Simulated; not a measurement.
# LaTe: stress in a strained cell

Aim: deform LaTe (equal xx and yy strain of -1 %) and compute stress, forces and field gradients with LAPW, PAW and all-electron datasets made for the crystal.

Computed with an electronic-structure code (DFT LDA, scalar-relativistic, unless a step's input says otherwise).

### 1 The starting structure

Symmetry: Fm-3m, No. 225, cubic system. The conventional cell has a = 6.422 Å, b = 6.422 Å, c = 6.422 Å, α = 90.00°, β = 90.00°, γ = 90.00°. Around La (site symmetry m-3m) lie 6 Te at 3.21 Å. Te (site symmetry m-3m) is surrounded by 6 La at 3.21 Å.

As a file:

```
CELL_PARAMETERS angstrom
0.00000 3.21100 3.21100
3.21100 0.00000 3.21100
3.21100 3.21100 0.00000
ATOMIC_POSITIONS crystal
La 0.00000 0.00000 0.00000
Te 0.50000 0.50000 0.50000
```

Atoms are numbered in the order of the input: La1, Te2.

### 2 After the deformation

Space group Fm-3m before, I4/mmm after.

### 3 All-electron LAPW

input.yaml reads:

```yaml
crystal:
  lattice:
    - [0.0, 3.17889, 3.211]
    - [3.17889, 0.0, 3.211]
    - [3.17889, 3.17889, 0.0]
  atoms:
    - { symbol: La, position: [0.0, 0.0, 0.0] }
    - { symbol: Te, position: [0.5, 0.5, 0.5] }
kpoints:
  mp_grid: { grid: [10, 10, 10] }
  band_path:
    path:
      - [0.0, 0.0, 0.0]
      - [0.0, 0.5, 0.5]
      - [0.25, 0.75, 0.5]
      - [0.0, 0.5, 0.0]
      - [0.0, 0.0, 0.0]
      - [0.5, 0.5, 0.0]
      - [0.3725125, 0.6274875, 0.0]
      - [-0.3725125, 0.3725125, 0.0]
      - [0.0, 0.0, 0.0]
    npoints: 5
scf:
  occupations: { method: fermi_dirac, width: 0.08 }
hamiltonian:
  xc: lda
  pseudopotentials: { kind: all_electron, lapw: { basis_error: 0.001 } }
output:
  forces: true
  stress: true
  eigenvalues: true
```

The run is started by

```bash
> dft run input.yaml --threads 1 --pin off --max-ram 3072MiB --backend cpu --events-out ev --progress --plain --runs-dir out
```

Standard output, cut to the lines that bear on the results:

```text
LAPW: plane waves up to 6.629 Å⁻¹, error target 1.0e-3 eV per atom; small_component_spin mean_spin; Te in spheres of 1.615 Å, 24 of its electrons in bands, Dirac shells []; La in spheres of 1.564 Å, 29 of its electrons in bands, Dirac shells []
[...]
Pseudopotentials: kind: all_electron
Pseudopotential: La, LAPW, valence charge 29, Koelling and Harmon's equation, gaussian nucleus
Pseudopotential: Te, LAPW, valence charge 24, Koelling and Harmon's equation, gaussian nucleus
Functional definition: SPW92
[...]
Crystal: 2 atoms, lattice volume = 64.897 Å³
Basis set: ecut = 167.41333475879202 eV, 331 PW (Γ), exchange–correlation at level 2
Bands: 32, of which v1, the nominal top of the filled ones, is band 27 counted from 1 (26 counted from 0)
Symmetry: 16 space group operations
Space group: I4/mmm (ITA 139), of the structure as read, at distance tolerance 4.0e-5 Å
k-points: 102 of 1000
[...]
SCF iter   1: F=—  HF=-415669.507910 eV  |F-HF|=—  |Δ(HF+E_count)|=         —  Δρ=9.18e-3  dr2=9.57e-2  ethr=1.81e-4  ⟨swp⟩=3.1  Hψ=21622  notcnv=0
[...]
SCF iter   9: F=-415669.453140 eV  HF=-415669.453140 eV  |F-HF|=6.88e-8  |Δ(HF+E_count)|=   7.94e-7  Δρ=6.23e-6  dr2=5.72e-8  ethr=1.11e-9  ⟨swp⟩=3.0  Hψ=10266  notcnv=0
[...]
NSCF: frozen V_eff on 41 k-points
SCF converged after 9 iterations
Free energy (F): -415669.453140 eV
[...]
E sigma→0 (E₀):  -415669.437460 eV
Entropy (-TS):   -0.031359 eV (-15.680 meV/atom)
Fermi energy:    14.380814 eV
[...]
--- Forces (eV/Å), atoms counted from 1 ---
  atom   1  La    -0.00000000     0.00000000     0.00000000
  atom   2  Te     0.00000000    -0.00000000    -0.00000000
[...]
--- Stress (GPa, compression-positive) ---
       -0.473147       0.000000      -0.000000
        0.000000      -0.473147      -0.000000
       -0.000000      -0.000000      -1.911359
  P = ⅓ Tr σ = -0.9526 GPa (-9.526 kbar)
--- Band table (eV; the first three rows and the last of 102) ---
[...]
```

Wall time 35 s (1 thread of Arm Neoverse V1, shared host); peak memory 0.46 GiB.

This run gives: pressure -0.95 GPa; no gap.

### 4 PAW with frozen cores

input.yaml reads:

```yaml
crystal:
  lattice:
    - [0.0, 3.17889, 3.211]
    - [3.17889, 0.0, 3.211]
    - [3.17889, 3.17889, 0.0]
  atoms:
    - { symbol: La, position: [0.0, 0.0, 0.0] }
    - { symbol: Te, position: [0.5, 0.5, 0.5] }
kpoints:
  mp_grid: { grid: [10, 10, 10] }
scf:
  occupations: { method: fermi_dirac, width: 0.08 }
hamiltonian:
  xc: lda
  pseudopotentials: { kind: paw }
output:
  forces: true
  stress: true
  eigenvalues: true
  efg: { contact_densities: true }
```

The run is started by

```bash
> dft run input.yaml --threads 1 --pin off --max-ram 3072MiB --backend cpu --events-out ev --progress --plain --runs-dir out
```

Standard output, cut to the lines that bear on the results:

```text
Te, La: output.efg is read without spin–orbit coupling, which moves field gradients at and beside such atoms by some per cent and up to a factor of two; PAW files take it under magnetization.noncollinear and magnetization.spin_orbit
[...]
Pseudopotentials: kind: paw
Pseudopotential: La, paw, valence charge 11, recommended cutoff 420 eV (normal)
Pseudopotential: Te, paw, valence charge 16, recommended cutoff 420 eV (normal)
[... 1 set-up line as earlier in the session ...]
[...]
Crystal: 2 atoms, lattice volume = 64.897 Å³
Basis set: ecut = 420 eV, 1243 PW (Γ)
Bands: 18, of which v1, the nominal top of the filled ones, is band 14 counted from 1 (13 counted from 0)
[... 2 set-up lines as earlier in the session ...]
k-points: 102 of 1000
[...]
  atom   1  La     0.00000000     0.00000000     0.00000000
  atom   2  Te     0.00000000    -0.00000000     0.00000000
[...]
--- Stress (GPa, compression-positive) ---
       -0.506477       0.000000      -0.000000
        0.000000      -0.506477      -0.000000
       -0.000000       0.000000      -1.942241
  P = ⅓ Tr σ = -0.9851 GPa (-9.851 kbar)
--- PAW observables at the nuclei: V_zz in 10²¹ V/m², potentials from the cell's mean, atoms counted from 1 ---
  atom   1  La V_zz =    +1.490466   η = 0.0000   by run symmetry: allowed
            electrostatic potential = -9876.695804 V   contact ρ = 2238418.707132 e/Å³
  atom   2  Te V_zz =    +1.594471   η = 0.0000   by run symmetry: allowed
            electrostatic potential = -8650.783359 V   contact ρ = 1462928.416400 e/Å³
--- Band table (eV; the first three rows and the last of 102) ---
  k-point 0: bands = ["-25.7177", "-25.7163", "-25.6924", "-25.6924", "-25.6903", "-21.7557", "-5.3736", "-5.3736", "-5.3654", "-0.8394", "9.2928", "9.3283", "9.3283", "11.5303", "11.6056", "11.6056", "12.2613", "12.3202"]
[...]
```

It took 11 s on 1 thread of Arm Neoverse V1, shared host; peak memory 0.47 GiB.

This run gives: pressure -0.99 GPa; no gap; Vzz La1 1.49 (η = 0.00), Te2 1.59 (η = 0.00) (10²¹ V/m²).

### 5 Datasets made for this crystal

Changes to input.yaml since step 4:

```diff
@@ -14,3 +14,3 @@
   xc: lda
-  pseudopotentials: { kind: paw }
+  pseudopotentials: { kind: all_electron, datasets: crystal }
 output:
```

The run is started by

```bash
> dft run input.yaml --threads 1 --pin off --max-ram 3072MiB --backend cpu --events-out ev --progress --plain --runs-dir out
```

Standard output, cut to the lines that bear on the results:

```text
[...]
band count auto-derived: 27 (N_el = 27.0; filled up to band 14; 18 by the electrons, moments and atoms)
Te, La: output.efg is read without spin–orbit coupling, which moves field gradients at and beside such atoms by some per cent and up to a factor of two; PAW files take it under magnetization.noncollinear and magnetization.spin_orbit
[...]
[... 1 set-up line as earlier in the session ...]
Pseudopotential: La, paw, valence charge 11, recommended cutoff 260 eV (normal), Koelling and Harmon's equation, gaussian nucleus
Pseudopotential: Te, paw, valence charge 16, recommended cutoff 260 eV (normal), Koelling and Harmon's equation, gaussian nucleus
[... 1 set-up line as earlier in the session ...]
[...]
Crystal: 2 atoms, lattice volume = 64.897 Å³
Basis set: ecut = 260 eV, 609 PW (Γ)
Bands: 27, of which v1, the nominal top of the filled ones, is band 14 counted from 1 (13 counted from 0)
[...]
Fermi energy:    14.380873 eV
[...]
  The terms above E_closure are by the made datasets' own strengths, without shells solved beside the bands.
--- Forces (eV/Å), atoms counted from 1 ---
  atom   1  La     0.00000000     0.00000000     0.00000000
  atom   2  Te     0.00000000    -0.00000000    -0.00000000
[...]
--- Stress (GPa, compression-positive) ---
       -0.474847       0.000000      -0.000000
        0.000000      -0.474847       0.000000
       -0.000000      -0.000000      -1.912606
  P = ⅓ Tr σ = -0.9541 GPa (-9.541 kbar)
--- PAW observables at the nuclei: V_zz in 10²¹ V/m², potentials from the cell's mean, atoms counted from 1 ---
  atom   1  La V_zz =    +1.524874   η = 0.0000   by run symmetry: allowed
            electrostatic potential = -9871.748919 V   contact ρ = 2237931.624537 e/Å³
  atom   2  Te V_zz =    +1.588295   η = 0.0000   by run symmetry: allowed
            electrostatic potential = -8646.568075 V   contact ρ = 1462733.290098 e/Å³
--- Band table (eV; the first three rows and the last of 102) ---
[... band rows left out ...]
[...]
```

Wall time 29 s (1 thread of Arm Neoverse V1, shared host); peak memory 0.74 GiB.

In short: pressure -0.95 GPa; no gap; Vzz La1 1.52 (η = 0.00), Te2 1.59 (η = 0.00) (10²¹ V/m²).

### 6 Side by side

Stress (GPa, compression positive):

| method | xx | yy | zz | yz | xz | xy |
| --- | --- | --- | --- | --- | --- | --- |
| LAPW | -0.47 | -0.47 | -1.91 | 0.00 | 0.00 | 0.00 |
| PAW | -0.51 | -0.51 | -1.94 | 0.00 | 0.00 | 0.00 |
| crystal datasets | -0.47 | -0.47 | -1.91 | 0.00 | 0.00 | 0.00 |

```
          method  pressure (GPa)  Vzz La1 (10²¹ V/m²)  Vzz Te2 (10²¹ V/m²)  SCF cycles, all passes
            LAPW           -0.95                    –                    –                       9
             PAW           -0.99                 1.49                 1.59                       6
crystal datasets           -0.95                 1.52                 1.59                       9
```

### 7 Outcome

| quantity | value |
| --- | --- |
| pressure | LAPW -0.95, PAW -0.99, crystal datasets -0.95 GPa |
| largest shear or deviatoric stress (LAPW) | 0.96 GPa |

The largest part of the stress beyond the pressure is 0.96 GPa in size, in the zz component; the atoms are carried along and not relaxed. No run of the undeformed cell stands beside it, so the pressure holds what the given cell had before the change. PAW: stress within 0.03 GPa of LAPW. Crystal datasets: stress within 0.01 GPa of LAPW. Spin-orbit coupling is left out, though the cell holds La; in elements this heavy it can shift bands and gaps by tenths of an eV.
